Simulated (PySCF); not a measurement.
# FH3O3Si: electronic structure in real space, part 3 of 3

Aim: take FH3O3Si and analyse its density (charges, bond critical points, surface potential), see where an electron leaves and enters and measure its response to a uniform field.

PySCF 2.14.0; Gaussian basis, gas phase. Earlier steps stand in the parts before.

### 5 Response to an electric field (PBE/def2-tzvp)

Contents of input.py:

```python
import numpy as np
from pyscf import gto, scf, dft
from pyscf.scf import atom_ks, atom_hf
from scipy.linalg import block_diag

def solve(mol, dm0=None, hcore=None):
    mf = (dft.UKS if mol.spin else dft.RKS)(mol, xc='pbe')
    mf.grids.level = 3
    mf = mf.density_fit(auxbasis='def2-universal-jkfit')
    mf.conv_tol, mf.max_cycle = 1e-8, 80
    if hcore is not None:
        mf.get_hcore = lambda *args: hcore
    mf.kernel(dm0)
    if not mf.converged:
        mf = mf.newton().run(mf.mo_coeff, mf.mo_occ, max_cycle=30)
    assert mf.converged, 'SCF not converged'
    return mf

mol = gto.M(atom='''
O     -1.30932     0.82903     0.47150
Si    -0.00469    -0.00003     0.02993
O     -0.10017    -1.52772     0.52253
O      1.33445     0.69874     0.58304
F      0.08064     0.00000    -1.58309
H     -1.33479     1.77335     0.34860
H     -0.89682    -2.02641     0.36710
H      2.17196     0.25310     0.49656
''', basis='def2-tzvp', charge=0, spin=0, verbose=4)
field = np.array([0.004, 0.0, 0.0])  # atomic units
mol.set_common_orig(mol.atom_charges() @ mol.atom_coords() / mol.atom_charges().sum())
mf = solve(mol)
out = dict(dm0=mf.make_rdm1(), d0=mf.dip_moment(unit='AU'), e0=mf.e_tot)
for name, sign in (('p', 1), ('m', -1)):
    h = mf.get_hcore() + sign * np.einsum('x,xij->ij', field, mol.intor('int1e_r'))
    mi = solve(mol, mf.make_rdm1(), h)
    out.update({'dm' + name: mi.make_rdm1(), 'd' + name: mi.dip_moment(unit='AU'), 'e' + name: mi.e_tot})
# spherically averaged free atoms, for the promolecule
atm = atom_ks.get_atm_nrks(mol, xc='pbe')
pro = block_diag(*[(atm[a[0]][2] * atm[a[0]][3]) @ atm[a[0]][2].T for a in mol._atom])
np.savez('result.npz', pro=pro, **out)
```

Launch:

```sh
$ OMP_NUM_THREADS=1 python input.py
```

Output:

```text
[ENV] PYSCF_TMPDIR <dir>
[ENV] PYSCF_MAX_MEMORY 2200
[INPUT] verbose = 4
[INPUT] num. atoms = 8
[INPUT] num. electrons = 50
[INPUT] charge = 0
[INPUT] spin (= nelec alpha-beta = 2S) = 0
[INPUT] symmetry False subgroup None
[INPUT] Mole.unit = angstrom
[INPUT] Symbol           X                Y                Z      unit          X                Y                Z       unit  Magmom
[INPUT]  1 O     -1.309320000000   0.829030000000   0.471500000000 AA   -2.474256209416   1.566639649048   0.891005867732 Bohr   0.0
[INPUT]  2 Si    -0.004690000000  -0.000030000000   0.029930000000 AA   -0.008862815524  -0.000056691784   0.056559502908 Bohr   0.0
[INPUT]  3 O     -0.100170000000  -1.527720000000   0.522530000000 AA   -0.189293865898  -2.886972395021   0.987438591869 Bohr   0.0
[INPUT]  4 O      1.334450000000   0.698740000000   0.583040000000 AA    2.521745026926   1.320427232279   1.101785919666 Bohr   0.0
[INPUT]  5 F      0.080640000000   0.000000000000  -1.583090000000 AA    0.152387514685   0.000000000000  -2.991606530538 Bohr   0.0
[INPUT]  6 H     -1.334790000000   1.773350000000   0.348600000000 AA   -2.522387533808   3.351145822997   0.658758527023 Bohr   0.0
[INPUT]  7 H     -0.896820000000  -2.026410000000   0.367100000000 AA   -1.694744183032  -3.829359916080   0.693718460328 Bohr   0.0
[INPUT]  8 H      2.171960000000   0.253100000000   0.496560000000 AA    4.104409553510   0.478289682127   0.938362404414 Bohr   0.0

nuclear repulsion = 270.514689950932
number of shells = 69
number of NR pGTOs = 271
number of NR cGTOs = 179
basis = def2-tzvp
ecp = {}

******** <class 'pyscf.df.df_jk.DFRKS'> ********
method = DFRKS
initial guess = minao
damping factor = 0
level_shift factor = 0
DIIS = <class 'pyscf.scf.diis.CDIIS'>
diis_start_cycle = 1
diis_space = 8
diis_damp = 0
SCF conv_tol = 1e-08
SCF conv_tol_grad = None
SCF max_cycles = 80
direct_scf = False
XC library pyscf.dft.libxc version 7.0.0
    S. Lehtola, C. Steigemann, M. J.T. Oliveira, and M. A.L. Marques.,  SoftwareX 7, 1–5 (2018)
XC functionals = pbe
    J. P. Perdew, K. Burke, and M. Ernzerhof.,  Phys. Rev. Lett. 77, 3865 (1996)
    J. P. Perdew, K. Burke, and M. Ernzerhof.,  Phys. Rev. Lett. 78, 1396 (1997)
    J. P. Perdew, K. Burke, and M. Ernzerhof.,  Phys. Rev. Lett. 77, 3865 (1996)
    J. P. Perdew, K. Burke, and M. Ernzerhof.,  Phys. Rev. Lett. 78, 1396 (1997)
radial grids:
    Treutler-Ahlrichs [JCP 102, 346 (1995); DOI:10.1063/1.469408] (M4) radial grids

becke partition: Becke, JCP 88, 2547 (1988); DOI:10.1063/1.454033
pruning grids: <function nwchem_prune at 0xfcb5194ff100>
grids dens level: 3
symmetrized grids: False
atomic radii adjust function: <function treutler_atomic_radii_adjust at 0xfcb5194ff060>
small_rho_cutoff = 0
Set gradient conv threshold to 0.0001
Initial guess from minao.
tot grids = 105112
init E= -617.274038193681
  HOMO = -0.430137397208017  LUMO = -0.0572542977549546  gap/eV = 10.14667
cycle= 1 E= -616.373328411861  delta_E= 0.901  |g|= 1.46  |ddm|= 2.44
  HOMO = -0.109537767292651  LUMO = 0.0263818516651177  gap/eV = 3.69856
cycle= 2 E= -615.450189060569  delta_E= 0.923  |g|= 2.68  |ddm|= 2.24
  HOMO = -0.297278688197118  LUMO = -0.0225704787634765  gap/eV = 7.47519
cycle= 3 E= -616.717515029325  delta_E= -1.27  |g|= 0.152  |ddm|= 1.64
  HOMO = -0.288945436535071  LUMO = -0.0184496145806771  gap/eV = 7.36057
cycle= 4 E= -616.718338353714  delta_E= -0.000823  |g|= 0.157  |ddm|= 0.14
  HOMO = -0.288286125763008  LUMO = -0.0181396353320788  gap/eV = 7.35106
cycle= 5 E= -616.721860348169  delta_E= -0.00352  |g|= 0.0143  |ddm|= 0.0644
  HOMO = -0.28750043807683  LUMO = -0.0178993390176426  gap/eV = 7.33622
cycle= 6 E= -616.721895805797  delta_E= -3.55e-05  |g|= 0.00454  |ddm|= 0.0143
  HOMO = -0.287981069255893  LUMO = -0.0181576234289183  gap/eV = 7.34227
cycle= 7 E= -616.721899918202  delta_E= -4.11e-06  |g|= 0.000767  |ddm|= 0.00413
  HOMO = -0.288002302220651  LUMO = -0.0181652057329284  gap/eV = 7.34264
cycle= 8 E= -616.721899999253  delta_E= -8.11e-08  |g|= 0.000126  |ddm|= 0.00047
  HOMO = -0.288003103794924  LUMO = -0.018163020513216  gap/eV = 7.34272
cycle= 9 E= -616.721900001843  delta_E= -2.59e-09  |g|= 2.95e-05  |ddm|= 7.73e-05
  HOMO = -0.287999251676136  LUMO = -0.0181629349034818  gap/eV = 7.34262
Extra cycle  E= -616.721900001343  delta_E= 5e-10  |g|= 6.16e-05  |ddm|= 4.4e-05
converged SCF energy = -616.721900001343
Dipole moment(X, Y, Z, A.U.): -0.02351,  0.00001,  0.13781

******** <class 'pyscf.df.df_jk.DFRKS'> ********
method = DFRKS
initial guess = minao
damping factor = 0
level_shift factor = 0
DIIS = <class 'pyscf.scf.diis.CDIIS'>
diis_start_cycle = 1
diis_space = 8
diis_damp = 0
SCF conv_tol = 1e-08
SCF conv_tol_grad = None
SCF max_cycles = 80
direct_scf = False
XC library pyscf.dft.libxc version 7.0.0
    S. Lehtola, C. Steigemann, M. J.T. Oliveira, and M. A.L. Marques.,  SoftwareX 7, 1–5 (2018)
XC functionals = pbe
    J. P. Perdew, K. Burke, and M. Ernzerhof.,  Phys. Rev. Lett. 77, 3865 (1996)
    J. P. Perdew, K. Burke, and M. Ernzerhof.,  Phys. Rev. Lett. 78, 1396 (1997)
    J. P. Perdew, K. Burke, and M. Ernzerhof.,  Phys. Rev. Lett. 77, 3865 (1996)
    J. P. Perdew, K. Burke, and M. Ernzerhof.,  Phys. Rev. Lett. 78, 1396 (1997)
radial grids:
    Treutler-Ahlrichs [JCP 102, 346 (1995); DOI:10.1063/1.469408] (M4) radial grids

becke partition: Becke, JCP 88, 2547 (1988); DOI:10.1063/1.454033
pruning grids: <function nwchem_prune at 0xfcb5194ff100>
grids dens level: 3
symmetrized grids: False
atomic radii adjust function: <function treutler_atomic_radii_adjust at 0xfcb5194ff060>
small_rho_cutoff = 0
Overwritten attributes  get_hcore  of <class 'pyscf.df.df_jk.DFRKS'>
Set gradient conv threshold to 0.0001
tot grids = 105112
init E= -616.721805975626
  HOMO = -0.282057872950536  LUMO = -0.0212847056428917  gap/eV = 7.09600
cycle= 1 E= -616.721979995276  delta_E= -0.000174  |g|= 0.0199  |ddm|= 0.0756
  HOMO = -0.286326877747693  LUMO = -0.0199845253183366  gap/eV = 7.24754
cycle= 2 E= -616.721851919658  delta_E= 0.000128  |g|= 0.0352  |ddm|= 0.0373
  HOMO = -0.284370327515607  LUMO = -0.0203210485996685  gap/eV = 7.18515
cycle= 3 E= -616.722073435669  delta_E= -0.000222  |g|= 0.00548  |ddm|= 0.0198
  HOMO = -0.284264543550302  LUMO = -0.0204524255246088  gap/eV = 7.17869
cycle= 4 E= -616.722079024459  delta_E= -5.59e-06  |g|= 0.000463  |ddm|= 0.00376
  HOMO = -0.284242316148221  LUMO = -0.020464265874472  gap/eV = 7.17777
cycle= 5 E= -616.722079067664  delta_E= -4.32e-08  |g|= 0.00011  |ddm|= 0.000346
  HOMO = -0.284230155359849  LUMO = -0.0204630618866218  gap/eV = 7.17747
cycle= 6 E= -616.722079069196  delta_E= -1.53e-09  |g|= 4.93e-05  |ddm|= 7.06e-05
  HOMO = -0.284239841142072  LUMO = -0.0204646999376535  gap/eV = 7.17769
Extra cycle  E= -616.722079068346  delta_E= 8.5e-10  |g|= 8.96e-05  |ddm|= 6.22e-05
converged SCF energy = -616.722079068346
Dipole moment(X, Y, Z, A.U.):  0.11301,  0.00011,  0.13841

******** <class 'pyscf.df.df_jk.DFRKS'> ********
method = DFRKS
initial guess = minao
damping factor = 0
level_shift factor = 0
DIIS = <class 'pyscf.scf.diis.CDIIS'>
diis_start_cycle = 1
diis_space = 8
diis_damp = 0
SCF conv_tol = 1e-08
SCF conv_tol_grad = None
SCF max_cycles = 80
direct_scf = False
XC library pyscf.dft.libxc version 7.0.0
    S. Lehtola, C. Steigemann, M. J.T. Oliveira, and M. A.L. Marques.,  SoftwareX 7, 1–5 (2018)
XC functionals = pbe
    J. P. Perdew, K. Burke, and M. Ernzerhof.,  Phys. Rev. Lett. 77, 3865 (1996)
    J. P. Perdew, K. Burke, and M. Ernzerhof.,  Phys. Rev. Lett. 78, 1396 (1997)
...
damping factor = 0
level_shift factor = 0
diis_start_cycle = 1
diis_space = 12
SCF conv_tol = 1e-09
SCF conv_tol_grad = None
SCF max_cycles = 50
direct_scf = True
direct_scf_tol = 1e-13
XC library pyscf.dft.libxc version 7.0.0
    S. Lehtola, C. Steigemann, M. J.T. Oliveira, and M. A.L. Marques.,  SoftwareX 7, 1–5 (2018)
XC functionals = pbe
    J. P. Perdew, K. Burke, and M. Ernzerhof.,  Phys. Rev. Lett. 77, 3865 (1996)
    J. P. Perdew, K. Burke, and M. Ernzerhof.,  Phys. Rev. Lett. 78, 1396 (1997)
    J. P. Perdew, K. Burke, and M. Ernzerhof.,  Phys. Rev. Lett. 77, 3865 (1996)
    J. P. Perdew, K. Burke, and M. Ernzerhof.,  Phys. Rev. Lett. 78, 1396 (1997)
radial grids:
    Treutler-Ahlrichs [JCP 102, 346 (1995); DOI:10.1063/1.469408] (M4) radial grids

becke partition: Becke, JCP 88, 2547 (1988); DOI:10.1063/1.454033
pruning grids: <function nwchem_prune at 0xfcb5194ff100>
grids dens level: 3
symmetrized grids: False
atomic radii adjust function: <function treutler_atomic_radii_adjust at 0xfcb5194ff060>
User specified grid scheme (100, 434)
small_rho_cutoff = 0
Set gradient conv threshold to 3.16228e-05
tot grids = 24752
init E= 195.578066757995
cycle= 1 E= 195.576218900424  delta_E= -0.00185  |g|=    0  |ddm|= 0.11
cycle= 2 E= 195.576704971473  delta_E= 0.000486  |g|=    0  |ddm|= 0.096
cycle= 3 E= 195.574663962269  delta_E= -0.00204  |g|=    0  |ddm|= 0.0483
cycle= 4 E= 195.574666052856  delta_E= 2.09e-06  |g|=    0  |ddm|= 0.00651
cycle= 5 E= 195.574656594087  delta_E= -9.46e-06  |g|=    0  |ddm|= 0.00328
cycle= 6 E= 195.57465660331  delta_E= 9.22e-09  |g|=    0  |ddm|= 0.000431
cycle= 7 E= 195.574656562035  delta_E= -4.13e-08  |g|=    0  |ddm|= 0.000246
cycle= 8 E= 195.574656562122  delta_E= 8.76e-11  |g|=    0  |ddm|= 3.44e-05
Extra cycle  E= 195.574656562201  delta_E= 7.91e-11  |g|=    0  |ddm|= 4.01e-05
Atomic HF for atom  O  converged. SCF energy = 195.574656562201

******** <class 'pyscf.scf.atom_ks.AtomSphAverageRKS'> ********
method = AtomSphAverageRKS
initial guess = vsap
damping factor = 0
level_shift factor = 0
diis_start_cycle = 1
diis_space = 12
SCF conv_tol = 1e-09
SCF conv_tol_grad = None
SCF max_cycles = 50
direct_scf = True
direct_scf_tol = 1e-13
XC library pyscf.dft.libxc version 7.0.0
    S. Lehtola, C. Steigemann, M. J.T. Oliveira, and M. A.L. Marques.,  SoftwareX 7, 1–5 (2018)
XC functionals = pbe
    J. P. Perdew, K. Burke, and M. Ernzerhof.,  Phys. Rev. Lett. 77, 3865 (1996)
    J. P. Perdew, K. Burke, and M. Ernzerhof.,  Phys. Rev. Lett. 78, 1396 (1997)
    J. P. Perdew, K. Burke, and M. Ernzerhof.,  Phys. Rev. Lett. 77, 3865 (1996)
    J. P. Perdew, K. Burke, and M. Ernzerhof.,  Phys. Rev. Lett. 78, 1396 (1997)
radial grids:
    Treutler-Ahlrichs [JCP 102, 346 (1995); DOI:10.1063/1.469408] (M4) radial grids

becke partition: Becke, JCP 88, 2547 (1988); DOI:10.1063/1.454033
pruning grids: <function nwchem_prune at 0xfcb5194ff100>
grids dens level: 3
symmetrized grids: False
atomic radii adjust function: <function treutler_atomic_radii_adjust at 0xfcb5194ff060>
User specified grid scheme (100, 434)
small_rho_cutoff = 0
Set gradient conv threshold to 3.16228e-05
tot grids = 24008
init E= -18.670253845747
cycle= 1 E= -18.6755338084326  delta_E= -0.00528  |g|=    0  |ddm|= 0.247
cycle= 2 E= -18.6762167690317  delta_E= -0.000683  |g|=    0  |ddm|= 0.164
cycle= 3 E= -18.676700154122  delta_E= -0.000483  |g|=    0  |ddm|= 0.0803
cycle= 4 E= -18.6767205617222  delta_E= -2.04e-05  |g|=    0  |ddm|= 0.0276
cycle= 5 E= -18.6767349735062  delta_E= -1.44e-05  |g|=    0  |ddm|= 0.0138
cycle= 6 E= -18.676735576062  delta_E= -6.03e-07  |g|=    0  |ddm|= 0.00473
cycle= 7 E= -18.676736001  delta_E= -4.25e-07  |g|=    0  |ddm|= 0.00236
cycle= 8 E= -18.6767360187887  delta_E= -1.78e-08  |g|=    0  |ddm|= 0.000811
cycle= 9 E= -18.6767360313309  delta_E= -1.25e-08  |g|=    0  |ddm|= 0.000406
cycle= 10 E= -18.6767360318564  delta_E= -5.25e-10  |g|=    0  |ddm|= 0.000139
Extra cycle  E= -18.6767360320824  delta_E= -2.26e-10  |g|=    0  |ddm|= 9.15e-05
Atomic HF for atom  Si  converged. SCF energy = -18.6767360320824

******** <class 'pyscf.scf.atom_ks.AtomSphAverageRKS'> ********
method = AtomSphAverageRKS
initial guess = vsap
damping factor = 0
level_shift factor = 0
diis_start_cycle = 1
diis_space = 12
SCF conv_tol = 1e-09
SCF conv_tol_grad = None
SCF max_cycles = 50
direct_scf = True
direct_scf_tol = 1e-13
XC library pyscf.dft.libxc version 7.0.0
    S. Lehtola, C. Steigemann, M. J.T. Oliveira, and M. A.L. Marques.,  SoftwareX 7, 1–5 (2018)
XC functionals = pbe
    J. P. Perdew, K. Burke, and M. Ernzerhof.,  Phys. Rev. Lett. 77, 3865 (1996)
    J. P. Perdew, K. Burke, and M. Ernzerhof.,  Phys. Rev. Lett. 78, 1396 (1997)
    J. P. Perdew, K. Burke, and M. Ernzerhof.,  Phys. Rev. Lett. 77, 3865 (1996)
    J. P. Perdew, K. Burke, and M. Ernzerhof.,  Phys. Rev. Lett. 78, 1396 (1997)
radial grids:
    Treutler-Ahlrichs [JCP 102, 346 (1995); DOI:10.1063/1.469408] (M4) radial grids

becke partition: Becke, JCP 88, 2547 (1988); DOI:10.1063/1.454033
pruning grids: <function nwchem_prune at 0xfcb5194ff100>
grids dens level: 3
symmetrized grids: False
atomic radii adjust function: <function treutler_atomic_radii_adjust at 0xfcb5194ff060>
User specified grid scheme (100, 434)
small_rho_cutoff = 0
Set gradient conv threshold to 3.16228e-05
tot grids = 25232
init E= 170.874454257431
cycle= 1 E= 170.872871639466  delta_E= -0.00158  |g|=    0  |ddm|= 0.119
cycle= 2 E= 170.874296378401  delta_E= 0.00142  |g|=    0  |ddm|= 0.114
cycle= 3 E= 170.870673718078  delta_E= -0.00362  |g|=    0  |ddm|= 0.0571
cycle= 4 E= 170.870698102396  delta_E= 2.44e-05  |g|=    0  |ddm|= 0.0152
cycle= 5 E= 170.870633155468  delta_E= -6.49e-05  |g|=    0  |ddm|= 0.00764
cycle= 6 E= 170.870633578964  delta_E= 4.23e-07  |g|=    0  |ddm|= 0.002
cycle= 7 E= 170.870632459218  delta_E= -1.12e-06  |g|=    0  |ddm|= 0.001
cycle= 8 E= 170.870632466579  delta_E= 7.36e-09  |g|=    0  |ddm|= 0.000264
cycle= 9 E= 170.870632447099  delta_E= -1.95e-08  |g|=    0  |ddm|= 0.000132
cycle= 10 E= 170.870632447227  delta_E= 1.28e-10  |g|=    0  |ddm|= 3.49e-05
Extra cycle  E= 170.870632447431  delta_E= 2.04e-10  |g|=    0  |ddm|= 4.41e-05
Atomic HF for atom  F  converged. SCF energy = 170.870632447431

******** <class 'pyscf.scf.atom_ks.AtomSphAverageRKS'> ********
method = AtomSphAverageRKS
initial guess = vsap
damping factor = 0
level_shift factor = 0
diis_start_cycle = 1
diis_space = 12
SCF conv_tol = 1e-09
SCF conv_tol_grad = None
SCF max_cycles = 50
direct_scf = True
direct_scf_tol = 1e-13
XC library pyscf.dft.libxc version 7.0.0
    S. Lehtola, C. Steigemann, M. J.T. Oliveira, and M. A.L. Marques.,  SoftwareX 7, 1–5 (2018)
XC functionals = pbe
    J. P. Perdew, K. Burke, and M. Ernzerhof.,  Phys. Rev. Lett. 77, 3865 (1996)
    J. P. Perdew, K. Burke, and M. Ernzerhof.,  Phys. Rev. Lett. 78, 1396 (1997)
    J. P. Perdew, K. Burke, and M. Ernzerhof.,  Phys. Rev. Lett. 77, 3865 (1996)
    J. P. Perdew, K. Burke, and M. Ernzerhof.,  Phys. Rev. Lett. 78, 1396 (1997)
radial grids:
    Treutler-Ahlrichs [JCP 102, 346 (1995); DOI:10.1063/1.469408] (M4) radial grids

becke partition: Becke, JCP 88, 2547 (1988); DOI:10.1063/1.454033
pruning grids: <function nwchem_prune at 0xfcb5194ff100>
grids dens level: 3
symmetrized grids: False
atomic radii adjust function: <function treutler_atomic_radii_adjust at 0xfcb5194ff060>
User specified grid scheme (100, 434)
small_rho_cutoff = 0
Set gradient conv threshold to 3.16228e-05
tot grids = 26240
init E= 270.070723551058
cycle= 1 E= 270.056722394993  delta_E= -0.014  |g|=    0  |ddm|= 0.335
cycle= 2 E= 270.056346013511  delta_E= -0.000376  |g|=    0  |ddm|= 0.0516
cycle= 3 E= 270.05633206508  delta_E= -1.39e-05  |g|=    0  |ddm|= 0.0102
cycle= 4 E= 270.056331567336  delta_E= -4.98e-07  |g|=    0  |ddm|= 0.00191
cycle= 5 E= 270.056331549438  delta_E= -1.79e-08  |g|=    0  |ddm|= 0.000363
cycle= 6 E= 270.056331548795  delta_E= -6.43e-10  |g|=    0  |ddm|= 6.87e-05
Extra cycle  E= 270.056331548772  delta_E= -2.31e-11  |g|=    0  |ddm|= 1.3e-05
Atomic HF for atom  H  converged. SCF energy = 270.056331548772
```

Wall time 50 s (1 thread of Arm Neoverse V2, shared host); peak memory 0.61 GiB.

### 6 Analysis of result.npz

Change of the density in a field of 0.21 V/Å.

The induced dipole is 0.35 D (along the field); α along this axis, from the fields in both directions, is 34 bohr³ (5.1 Å³).

Electrons gather most on O1 (Hirshfeld charge changes by −0.007 e) and leave H8 most (+0.007 e); 0.037 electrons are displaced in all.

### 7 What came out

The summary covers parts 1 to 3.

| quantity | value |
| --- | --- |
| dipole moment (PBE/def2-tzvp) | 0.36 D |
| HOMO, LUMO (PBE/def2-tzvp) | -7.84, -0.49 eV |
| polarisability along the field (PBE/def2-tzvp) | 34.2 bohr³ |

What this shows: At PBE/def2-tzvp: The highest Hirshfeld charge is on Si2 (+0.51 e), the lowest on O1, O3 and O4 (−0.28 e). All values hold at the given geometry, in the gas phase.
